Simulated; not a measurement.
# GaFe3: from the listed structure to its properties

This session takes GaFe3 and sets out to find the equilibrium cell and see whether it has a gap, which orbitals make up the states near it and how charge is shared.

Program: an electronic-structure code. Level of theory: DFT r2SCAN, scalar-relativistic, plane waves, PAW. These are calculated values, not measurements.

## Step 1: The structure to begin with

It takes space group Pm-3m (No. 221, cubic). The conventional cell has a = 3.701 Å, b = 3.701 Å, c = 3.701 Å, α = 90.00°, β = 90.00°, γ = 90.00°. Ga (site symmetry m-3m) has 12 Fe at 2.62 Å as nearest neighbours. Around Fe (site symmetry 4/mmm) lie 4 Ga at 2.62 Å and 8 Fe at 2.62 Å.

As a file:

```cif
data_structure
_symmetry_space_group_name_H-M 'P 1'
_symmetry_Int_Tables_number 1
_cell_length_a 3.7010
_cell_length_b 3.7010
_cell_length_c 3.7010
_cell_angle_alpha 90.000
_cell_angle_beta 90.000
_cell_angle_gamma 90.000
_cell_volume 50.69
loop_
_atom_site_label
_atom_site_type_symbol
_atom_site_fract_x
_atom_site_fract_y
_atom_site_fract_z
_atom_site_occupancy
Ga1 Ga 0.00000 0.00000 0.00000 1
Fe1 Fe 0.00000 0.50000 0.50000 1
Fe2 Fe 0.50000 0.00000 0.50000 1
Fe3 Fe 0.50000 0.50000 0.00000 1
```

Source of the structure: the Crystallography Open Database.

## Step 2: A first look at the start

Input file input.yaml:

```yaml
crystal:
  lattice:
    - [3.701, 0.0, 0.0]
    - [0.0, 3.701, 0.0]
    - [0.0, 0.0, 3.701]
  atoms:
    - { symbol: Ga, position: [0.0, 0.0, 0.0] }
    - { symbol: Fe, position: [0.0, 0.5, 0.5], spin: 4.0 }
    - { symbol: Fe, position: [0.5, 0.0, 0.5], spin: 4.0 }
    - { symbol: Fe, position: [0.5, 0.5, 0.0], spin: 4.0 }
basis:
  ecutwfc: 500
kpoints:
  mp_grid: { grid: [6, 6, 6] }
hamiltonian:
  xc: r2scan
scf:
  occupations: { method: gaussian, width: 0.1 }
  lower_state_search: "off"
output:
  forces: true
  stress: true
  eigenvalues: true
  populations: true
magnetization:
  spin_polarized: true
```

On the command line:

```console
dft run input.yaml --threads 1 --pin off --max-ram 2560MiB --backend cpu --events-out ev --progress --plain --runs-dir out
```

Output, cut to the lines that bear on the results:

```text
[...]
this state was not tested for a lower state beside it, because the mixer in use, unlike msr1, does not test its closes by its own steps (another_mixer; see scf.mixing.algorithm and scf.lower_state_search)
SCF converged after 16 iterations
Magnetization: 7.5376 μB (34.2688 up, 26.7312 down)
Absolute magnetization: 8.7007 μB (∫|ρ↑−ρ↓|, with the PAW one-centre terms)
Spin contamination: 0.3659 ħ² per cell (⟨S²⟩ above its minimum at these occupations)
Per-site moments (μB) at R_I (Å): [(-0.16738259694644847, 1.0795134063332077), (2.693482719556456, 1.0795134063332077), (2.6934827195564566, 1.0795134063332077), (2.693482719556458, 1.0795134063332077)]
Free energy (F): -17248.396003 eV
[...]
E sigma→0 (E₀):  -17248.391750 eV
Entropy (-TS):   -0.008506 eV (-2.126 meV/atom)
Fermi energy:    16.266764 eV
[...]
--- Forces (eV/Å), atoms counted from 1 ---
  atom   1  Ga    -0.00000000     0.00000000     0.00000000
  atom   2  Fe     0.00000000     0.00000000     0.00000000
  atom   3  Fe     0.00000000    -0.00000000     0.00000000
  atom   4  Fe     0.00000000     0.00000000     0.00000000
[...]
--- Stress (GPa, compression-positive) ---
       -6.706218       0.000000       0.000000
       -0.000000      -6.706218       0.000000
        0.000000      -0.000000      -6.706218
  P = ⅓ Tr σ = -6.7062 GPa (-67.062 kbar)
--- Band table (eV; the first three rows and the last of 40) ---
[...]
--- Löwdin populations: 4 sites ---
  site symbol       q [e]    m [muB]
     0     Ga     14.0778    -0.4430
     1     Fe     15.4622     2.7171
     2     Fe     15.4622     2.7171
     3     Fe     15.4622     2.7171
  spilling = 0.008782 (of n_electrons = 61.000000)
```

It took 42 s on 1 thread of Intel Xeon at 2.50GHz (Skylake/Cascade Lake), shared host; peak memory 0.5 GiB.

Per atom:

| atom | moment in the atom's sphere (μB) | Löwdin electrons |
| --- | --- | --- |
| Ga1 | -0.17 | 14.08 |
| Fe2 | 2.69 | 15.46 |
| Fe3 | 2.69 | 15.46 |
| Fe4 | 2.69 | 15.46 |

The Löwdin counts miss 0.54 of the 61 electrons, which the atomic orbitals do not span, so they are no charges.

The probe gives pressure -6.7 GPa, largest force 0.00 eV/Å, gap on this mesh none (metal). The gap decides the next run's mesh: 12×12×12 points.

## Step 3: The relaxation

Input file input.yaml:

```yaml
crystal:
  lattice:
    - [3.701, 0.0, 0.0]
    - [0.0, 3.701, 0.0]
    - [0.0, 0.0, 3.701]
  atoms:
    - { symbol: Ga, position: [0.0, 0.0, 0.0], spin: -0.18 }
    - { symbol: Fe, position: [0.0, 0.5, 0.5], spin: 2.96 }
    - { symbol: Fe, position: [0.5, 0.0, 0.5], spin: 2.96 }
    - { symbol: Fe, position: [0.5, 0.5, 0.0], spin: 2.96 }
basis:
  ecutwfc: 500
kpoints:
  mp_grid: { grid: [12, 12, 12] }
hamiltonian:
  xc: r2scan
scf:
  occupations: { method: gaussian, width: 0.1 }
output:
  forces: true
  stress: true
  eigenvalues: true
  populations: true
magnetization:
  spin_polarized: true
relax:
  adjacent_minimum: "off"
  f_tol: 0.005
  max_steps: 80
  cell: { stress_tol: 0.05 }
```

On the command line:

```console
dft run input.yaml --threads 1 --pin off --max-ram 2560MiB --backend cpu --events-out ev --progress --plain --runs-dir out
```

Output:

```text
Warning: RAYON_NUM_THREADS=1 ignored (pool sized by the plan → 1); use --threads N
Engine: dft, x86_64-unknown-linux-gnu
Pseudopotentials: kind: paw
Pseudopotential: Ga, paw, valence charge 13, recommended cutoff 500 eV (meta_gga), Ga.paw
Pseudopotential: Fe, paw, valence charge 16, recommended cutoff 500 eV (meta_gga), Fe.paw
Functional definition: r2SCAN
  parameter k0 = 0.174
  parameter k1 = 0.065
  parameter a1 = 4.9479
  exchange = r2scan_x(k0 = k0, k1 = k1, a1 = a1)
  correlation = r2scan_c
Crystal: 4 atoms, lattice volume = 50.694 Å³
Basis set: ecut = 500 eV, 1309 PW (Γ), exchange–correlation on 108×108×108 points (64 copies of the dense FFT grid, shifted against one another)
Bands: 43, of which v1, the nominal top of the filled ones, is band 31 counted from 1 (30 counted from 0)
Symmetry: 48 space group operations
Space group: Pm-3m (ITA 221), of the structure as read, at distance tolerance 3.7e-5 Å
Magnetic group: BNS 221.92 (UNI 1594), of the structure as read, at distance tolerance 3.7e-5 Å
k-points: 84 of 1728
Non-local potential: Ga, projectors of the file, l = 0: 2, l = 1: 2, l = 2: 3, l = 3: 1
Non-local potential: Fe, projectors of the file, l = 0: 3, l = 1: 2, l = 2: 3, l = 3: 1
PAW form: soft (Blöchl's): semilocal exchange-correlation on the pseudo side does not see the compensation charge
PAW frozen core: Ga, regenerated for the run's functional (the file was generated under x = pbe(κ = 0.804, μ = 0.2195149727645171), c = pbe(β = 0.06672455060314922))
PAW frozen core: Fe, regenerated for the run's functional (the file was generated under x = pbe(κ = 0.804, μ = 0.2195149727645171), c = pbe(β = 0.06672455060314922))
PAW one-centre angular grid: Ga, 590 points (default); XC on 160 Gauss nodes
PAW one-centre angular grid: Fe, 590 points (default); XC on 160 Gauss nodes
Initial density: superposition of atomic densities (chi_scale 0.1, normalization cell)
Starting moments: Σ|m| = 9.06 μB on 4 of 4 sites
Initial wavefunctions: pseudopotential atomic-orbital guess
Functional: x = r2scan, c = r2scan; τ floored in thin density (d = 2e-4 eV/Å³)
iter 1 solved again at ethr=2.71e-3 eV; its pass at ethr=3.10e-3 eV (dr2=1.65e0 eV) is discarded
SCF iter   1: F=—  HF=-17245.316446 eV  |F-HF|=—  |Δ(HF+E_count)|=         —  Δρ=5.83e-2 (↑2.22e-2 ↓5.83e-2)  dr2=1.98e0  dr2_τ=1.62e-2  dr2_m=2.85e-1  M=7.913 μB ∫|m|=8.557 μB  β_m=1.00  ethr=2.71e-3  ⟨swp⟩=2.8  Hψ=37358  notcnv=0
Mixer restart at iter 1: flushing history
preconditioner: auto → Kerker (q_TF=auto, 2.814 Å⁻¹)  [metal: Δε(μ)=0.001 eV  Ē_g=12.165 eV  σ=0.100 eV  W_gap=0.00  n_scr=18 (ndim 8)  ℏωp=31.7 eV  f_vac=0.000  D(μ)=4.01/eV (n_scr^D=32)]
spin=Collinear: Kerker preconditioning applied to the charge; magnetization (m = ρ↑ − ρ↓) channel mixes plain (no charge-response kernel on spin).
SCF iter   2: F=—  HF=-17245.997336 eV  |F-HF|=—  |Δ(HF+E_count)|=   6.81e-1  Δρ=2.11e-2 (↑1.30e-2 ↓2.11e-2)  dr2=5.04e-1  dr2_τ=5.55e-3  dr2_m=2.40e-2  M=7.664 μB ∫|m|=8.724 μB  β_m=1.00  ethr=2.71e-3  ⟨swp⟩=3.2  Hψ=13907  notcnv=0  defer=184  κ⁻¹=1.0e0(r=1)
SCF iter   3: F=—  HF=-17247.248634 eV  |F-HF|=—  |Δ(HF+E_count)|=    1.25e0  Δρ=1.21e-2 (↑1.16e-2 ↓1.21e-2)  dr2=3.20e-1  dr2_τ=9.88e-4  dr2_m=1.15e-4  M=7.564 μB ∫|m|=8.776 μB  β_m=1.00  ethr=8.26e-4  ⟨swp⟩=2.0  Hψ=9911  notcnv=0  defer=698  κ⁻¹=2.2e-2(r=2)
SCF iter   4: F=—  HF=-17248.312708 eV  |F-HF|=—  |Δ(HF+E_count)|=    1.06e0  Δρ=7.66e-3 (↑6.62e-3 ↓7.66e-3)  dr2=1.46e-1  dr2_τ=2.46e-4  dr2_m=7.62e-4  M=7.500 μB ∫|m|=8.745 μB  β_m=1.00  ethr=5.25e-4  ⟨swp⟩=2.7  Hψ=11294  notcnv=0  defer=698  κ⁻¹=1.2e-2(r=3)
SCF iter   5: F=—  HF=-17248.259832 eV  |F-HF|=—  |Δ(HF+E_count)|=         —  Δρ=3.84e-3 (↑3.84e-3 ↓3.62e-3)  dr2=2.60e-2  dr2_τ=2.14e-4  dr2_m=5.06e-4  M=7.439 μB ∫|m|=8.644 μB  β_m=1.00  ethr=2.40e-4  ⟨swp⟩=2.7  Hψ=15136  notcnv=0  defer=683
Mixer restart at iter 5: flushing history
SCF iter   6: F=—  HF=-17248.314593 eV  |F-HF|=—  |Δ(HF+E_count)|=   5.48e-2  Δρ=2.65e-3 (↑2.65e-3 ↓2.55e-3)  dr2=1.32e-2  dr2_τ=8.08e-5  dr2_m=1.37e-5  M=7.431 μB ∫|m|=8.650 μB  β_m=1.00  ethr=4.26e-5  ⟨swp⟩=3.0  Hψ=13528  notcnv=0  defer=678  κ⁻¹=1.0e0(r=1)
SCF iter   7: F=—  HF=-17248.384053 eV  |F-HF|=—  |Δ(HF+E_count)|=   6.95e-2  Δρ=1.52e-3 (↑1.39e-3 ↓1.52e-3)  dr2=1.84e-3  dr2_τ=3.38e-5  dr2_m=3.85e-5  M=7.427 μB ∫|m|=8.658 μB  β_m=1.00  ethr=2.16e-5  ⟨swp⟩=2.0  Hψ=13765  notcnv=0  defer=681  κ⁻¹=2.1e-2(r=2)
SCF iter   8: F=—  HF=-17248.386438 eV  |F-HF|=—  |Δ(HF+E_count)|=   2.38e-3  Δρ=1.33e-3 (↑1.20e-3 ↓1.33e-3)  dr2=1.43e-3  dr2_τ=3.13e-5  dr2_m=5.01e-6  M=7.431 μB ∫|m|=8.658 μB  β_m=1.00  ethr=3.02e-6  ⟨swp⟩=1.0  Hψ=7224  notcnv=0  defer=681  κ⁻¹=3.3e-3(r=3)
SCF iter   9: F=—  HF=-17248.392615 eV  |F-HF|=—  |Δ(HF+E_count)|=   6.18e-3  Δρ=4.74e-4 (↑3.41e-4 ↓4.74e-4)  dr2=1.14e-4  dr2_τ=6.15e-6  dr2_m=1.90e-5  M=7.443 μB ∫|m|=8.668 μB  β_m=1.00  ethr=2.34e-6  ⟨swp⟩=2.0  Hψ=11561  notcnv=0  defer=681  κ⁻¹=1.0e-3(r=4)
SCF iter  10: F=—  HF=-17248.394702 eV  |F-HF|=—  |Δ(HF+E_count)|=   2.09e-3  Δρ=2.19e-4 (↑2.19e-4 ↓1.41e-4)  dr2=2.81e-5  dr2_τ=2.55e-7  dr2_m=1.10e-6  M=7.446 μB ∫|m|=8.674 μB  β_m=1.00  ethr=1.88e-7  ⟨swp⟩=2.0  Hψ=12399  notcnv=0  defer=681  κ⁻¹=2.6e-4(r=5)
SCF iter  11: F=—  HF=-17248.394919 eV  |F-HF|=—  |Δ(HF+E_count)|=   2.17e-4  Δρ=1.25e-4 (↑1.25e-4 ↓1.11e-4)  dr2=1.16e-5  dr2_τ=1.22e-7  dr2_m=1.02e-7  M=7.446 μB ∫|m|=8.674 μB  β_m=1.00  ethr=4.60e-8  ⟨swp⟩=2.0  Hψ=11536  notcnv=0  defer=681  κ⁻¹=3.7e-5(r=6)
SCF iter  12: F=—  HF=-17248.395054 eV  |F-HF|=—  |Δ(HF+E_count)|=   1.35e-4  Δρ=4.06e-5 (↑4.06e-5 ↓3.26e-5)  dr2=1.46e-6  dr2_τ=2.40e-8  dr2_m=3.43e-8  M=7.446 μB ∫|m|=8.675 μB  β_m=1.00  ethr=1.89e-8  ⟨swp⟩=2.0  Hψ=12401  notcnv=0  defer=681  κ⁻¹=4.9e-6(r=7)
SCF iter  13: F=—  HF=-17248.395044 eV  |F-HF|=—  |Δ(HF+E_count)|=   1.01e-5  Δρ=2.34e-5 (↑2.34e-5 ↓2.24e-5)  dr2=2.73e-7  dr2_τ=1.60e-8  dr2_m=2.69e-9  M=7.446 μB ∫|m|=8.676 μB  β_m=1.00  ethr=2.40e-9  ⟨swp⟩=2.2  Hψ=10854  notcnv=0  defer=681  κ⁻¹=3.8e-6(r=8)
SCF iter  14: F=—  HF=-17248.395056 eV  |F-HF|=—  |Δ(HF+E_count)|=   1.14e-5  Δρ=9.32e-6 (↑9.17e-6 ↓9.32e-6)  dr2=6.71e-8  dr2_τ=1.82e-9  dr2_m=5.70e-10  M=7.446 μB ∫|m|=8.676 μB  β_m=1.00  ethr=4.47e-10  ⟨swp⟩=2.0  Hψ=12405  notcnv=0  defer=681  κ⁻¹=4.7e-7(r=8)
SCF iter  15: F=—  HF=-17248.395056 eV  |F-HF|=—  |Δ(HF+E_count)|=   5.32e-7  Δρ=7.22e-6 (↑7.22e-6 ↓4.27e-6)  dr2=2.12e-8  dr2_τ=4.17e-10  dr2_m=3.22e-9  M=7.446 μB ∫|m|=8.676 μB  β_m=1.00  ethr=1.10e-10  ⟨swp⟩=2.0  Hψ=12378  notcnv=0  defer=681  κ⁻¹=3.6e-6(r=8)
SCF iter  16: F=-17248.395056 eV  HF=-17248.395056 eV  |F-HF|=3.28e-9  |Δ(HF+E_count)|=   3.59e-8  Δρ=1.92e-6 (↑1.92e-6 ↓1.41e-6)  dr2=2.22e-9  dr2_τ=2.56e-11  dr2_m=4.10e-10  M=7.446 μB ∫|m|=8.676 μB  ethr=3.48e-11  ⟨swp⟩=6.6  Hψ=30045  notcnv=0
SCF 1 converged in 16 iterations: F = -17248.395056 eV  dr2 = 2.22e-9
relax step   1: F+E_penalty+E_count = -17248.39505614 eV  Δ(F+E_penalty+E_count) = +0.000e0 eV  max|allowed force component| = 3.915e-28 eV/Å  Δτ_max = 0.0000 Å  P = -7.156 GPa  Ω = 50.694 Å³  (16 SCF iters, dr2 threshold 1.00e-7 eV, accepted)
[... from here on, the SCF cycles and remarks between the steps are left out ...]
relax step   2: F+E_penalty+E_count = -17248.44954330 eV  Δ(F+E_penalty+E_count) = -5.449e-2 eV  max|allowed force component| = 1.430e-28 eV/Å  Δτ_max = 0.0000 Å  P = -2.385 GPa  Ω = 48.973 Å³  energy of the carried Pulay correction = +1.906e-3 eV  (14 SCF iters, dr2 threshold 4.00e-7 eV, accepted)
relax step   3: F+E_penalty+E_count = -17248.45561824 eV  Δ(F+E_penalty+E_count) = -6.075e-3 eV  max|allowed force component| = 1.450e-29 eV/Å  Δτ_max = 0.0000 Å  P = +0.425 GPa  Ω = 48.156 Å³  energy of the carried Pulay correction = +2.841e-3 eV  (10 SCF iters, dr2 threshold 4.00e-7 eV, accepted)
relax step   4: F+E_penalty+E_count = -17248.45563411 eV  Δ(F+E_penalty+E_count) = -1.587e-5 eV  max|allowed force component| = 1.272e-29 eV/Å  Δτ_max = 0.0000 Å  P = -0.015 GPa  Ω = 48.278 Å³  energy of the carried Pulay correction = +2.700e-3 eV  (9 SCF iters, dr2 threshold 4.00e-7 eV, accepted)
relax step   5: F+E_penalty+E_count = -17248.45332793 eV  Δ(F+E_penalty+E_count) = +2.306e-3 eV  max|allowed force component| = 1.874e-29 eV/Å  Δτ_max = 0.0000 Å  P = -0.067 GPa  Ω = 48.278 Å³  stress off target by 6.74e-2 GPa  SCF on the basis re-selected at this cell (its energy is not comparable with the rows above)  (12 SCF iters)
relax step   6: F+E_penalty+E_count = -17248.45335271 eV  Δ(F+E_penalty+E_count) = -2.479e-5 eV  max|allowed force component| = 1.095e-29 eV/Å  Δτ_max = 0.0000 Å  P = -0.000 GPa  Ω = 48.259 Å³  energy of the carried Pulay correction = +2.083e-5 eV  (9 SCF iters, dr2 threshold 1.14e-8 eV, accepted)
relax step   7: F+E_penalty+E_count = -17248.45334094 eV  Δ(F+E_penalty+E_count) = +1.177e-5 eV  max|allowed force component| = 5.016e-29 eV/Å  Δτ_max = 0.0000 Å  P = -0.001 GPa  Ω = 48.259 Å³  stress off target by 5.44e-4 GPa  SCF on the basis re-selected at this cell (its energy is not comparable with the rows above)  (11 SCF iters)
basis re-selected at this cell: Δ(F+E_penalty+E_count) = +1.177e-5 eV, ΔP = -0.000 GPa vs the last step (what re-selecting the basis moved, of the pressure what is left beyond the Pulay correction that the steps carried, after the strain that the cell walked since its last selection, with what the two solves' SCF thresholds leave and, on support functions, any second-order correction that the steps lacked; it is no measure of the basis error at this ecutwfc). This SCF's stress stands 5.44e-4 GPa from its target on what of the cell is left free (relax.cell.stress_tol is 5.00e-2 GPa) and its largest allowed force component is 5.02e-29 eV/Å (relax.f_tol is 5.00e-3 eV/Å): within both
SCF converged after 11 iterations
Stability not checked: this state was not tested for a lower state beside it, because the mixer in use, unlike msr1, does not test its closes by its own steps (another_mixer; see scf.mixing.algorithm and scf.lower_state_search)
Magnetization: 7.2477 μB (34.1239 up, 26.8761 down)
Absolute magnetization: 8.3849 μB (∫|ρ↑−ρ↓|, with the PAW one-centre terms)
Spin contamination: 0.3381 ħ² per cell (⟨S²⟩ above its minimum at these occupations)
Per-site moments (μB) at R_I (Å): [(-0.1703326926544595, 1.06194764226002), (2.5928543321215316, 1.06194764226002), (2.592854332121527, 1.06194764226002), (2.5928543321215263, 1.06194764226002)]
Free energy (F): -17248.453341 eV
Harris-Foulkes:  -17248.453341 eV  (|F-HF|=7.28e-12)
Internal energy: -17248.445415 eV  (E = F + TS)
E sigma→0 (E₀):  -17248.449378 eV
Entropy (-TS):   -0.007926 eV (-1.981 meV/atom)
Fermi energy:    17.262433 eV
--- Per-component energies (eV) ---
  E_band       = -716.805285
  E_kinetic    = 1165.920259
  E_local      = -7936.162811  (includes V_loc(G=0)·N_el)
  E_nonlocal   = 1094.493437
  E_hartree    = 3435.902333
  E_xc         = -403.149233
  E_vxc        = -565.733603  (∫ρ·V_xc dr)
  E_paw        = -6139.442174  (= ΣΔE_a)
  E_vpaw       = -1386.872410  (= ΣTr[D̂ρ^β])
  E_aug_tail   = 0.000706  (compensation charges beyond the density's cutoff)
  E_vtau       = 39.744648  (kinetic-family band-sum trace: ∫τ·v_τ [+ j·A + Jᵃ·Aᵃ] dr)
  E_ewald      = -8464.486438
  E_core_change = -1.521495  (= ΣΔE_core)
  E_smearing   = -0.007926  (= −TS)
  E_closure    = 0.000000  (closes the sum)
  Σ components = -17248.453341   (vs F -17248.453341, Δ=0.00e0)
--- Forces (eV/Å), atoms counted from 1 ---
  atom   1  Ga    -0.00000000    -0.00000000    -0.00000000
  atom   2  Fe     0.00000000     0.00000000    -0.00000000
  atom   3  Fe     0.00000000    -0.00000000    -0.00000000
  atom   4  Fe    -0.00000000    -0.00000000     0.00000000
  max |Σ_I F_I| component: 6.86e-29 eV/Å
--- Stress (GPa, compression-positive) ---
       -0.000544      -0.000000       0.000000
       -0.000000      -0.000544      -0.000000
        0.000000      -0.000000      -0.000544
  P = ⅓ Tr σ = -0.0005 GPa (-0.005 kbar)
--- Band table (eV; the first three rows and the last of 168) ---
  k-point 0 ↑: bands = ["-75.0145", "-74.9590", "-74.9590", "-39.8096", "-39.8096", "-39.8096", "-39.7302", "-39.7302", "-39.7302", "-39.4896", "-39.4896", "-39.4896", "2.1030", "2.1030", "2.1480", "2.1480", "2.1480", "6.3183", "11.3394", "12.6535", "12.6535", "12.9069", "12.9069", "12.9069", "14.6388", "14.6388", "14.6388", "15.2464", "15.2464", "15.8968", "16.5209", "16.5209", "16.5209", "17.6172", "17.6172", "17.6172", "22.6925", "24.6086", "24.6086", "28.7366", "28.7366", "28.7366", "30.9839"]
[... 3 lines left out ...]
--- Relaxed structure (5 steps of the walk, 5 accepted, 2 SCFs on fresh bases) ---
  F+E_penalty+E_count = -17248.45334094 eV   max|allowed force component| = 5.016e-29 eV/Å   (the final SCF, on the basis selected at the relaxed cell)
  cell:  # Å, volume = 48.2595 Å³
    - [3.6407775956709143, 2.9691419975969883e-34, 1.2839532962581572e-34]
    - [4.253095293855145e-34, 3.6407775956709143, -1.2839532962581572e-34]
    - [1.2839532962581572e-34, -1.2839532962581572e-34, 3.6407775956709143]
  atoms:
    - { symbol: Ga, position: [5.7241905939617175e-34, 1.2142222472043524e-34, -8.673016051458697e-35] }
    - { symbol: Fe, position: [2.9488254574954058e-34, 0.5, 0.5] }
    - { symbol: Fe, position: [0.5, 5.203809630849048e-35, 0.5] }
    - { symbol: Fe, position: [0.5, 0.5, 5.203809630872526e-35] }
--- Löwdin populations: 4 sites ---
  site symbol       q [e]    m [muB]
     0     Ga     14.0249    -0.4718
     1     Fe     15.4843     2.6244
     2     Fe     15.4843     2.6244
     3     Fe     15.4843     2.6244
  spilling = 0.008559 (of n_electrons = 61.000000)
```

It took 15 min on 1 thread of Intel Xeon at 2.50GHz (Skylake/Cascade Lake), shared host; peak memory 0.74 GiB.

Relaxation path:

| step | energy from step 1 (eV/cell) | largest force component (eV/Å) | pressure (GPa) | volume (Å³) |
| --- | --- | --- | --- | --- |
| 1 | 0.0000 | 0.0000 | -7.16 | 50.69 |
| 2 | -0.0545 | 0.0000 | -2.39 | 48.97 |
| 3 | -0.0606 | 0.0000 | 0.43 | 48.16 |
| 4 | -0.0606 | 0.0000 | -0.02 | 48.28 |
| 5 | -0.0583 | 0.0000 | -0.07 | 48.28 |
| 6 | -0.0583 | 0.0000 | 0.00 | 48.26 |
| 7 | -0.0583 | 0.0000 | 0.00 | 48.26 |

Step 1 is the start. Steps 5, 7 each repeat the geometry before them on a plane-wave basis chosen anew, so the energy can jump there without any move.

|  | before | after | change |
| --- | --- | --- | --- |
| a (Å) | 3.701 | 3.641 | -1.6 % |
| b (Å) | 3.701 | 3.641 | -1.6 % |
| c (Å) | 3.701 | 3.641 | -1.6 % |
| volume (Å³/atom) | 12.67 | 12.06 | -4.8 % |
| shortest distance (Å) | 2.617 | 2.574 | -1.6 % |
| space group (0.01 Å) | Pm-3m | Pm-3m | same |

Forces and stress were held to the start's 48 operations: a distortion of lower symmetry was not tested.

By site:

| atom | moment in the atom's sphere (μB) | Löwdin electrons |
| --- | --- | --- |
| Ga1 | -0.17 | 14.02 |
| Fe2 | 2.59 | 15.48 |
| Fe3 | 2.59 | 15.48 |
| Fe4 | 2.59 | 15.48 |

The Löwdin counts miss 0.52 of the 61 electrons, which the atomic orbitals do not span, so they are no charges.

(Continued in part 2 of 2.)
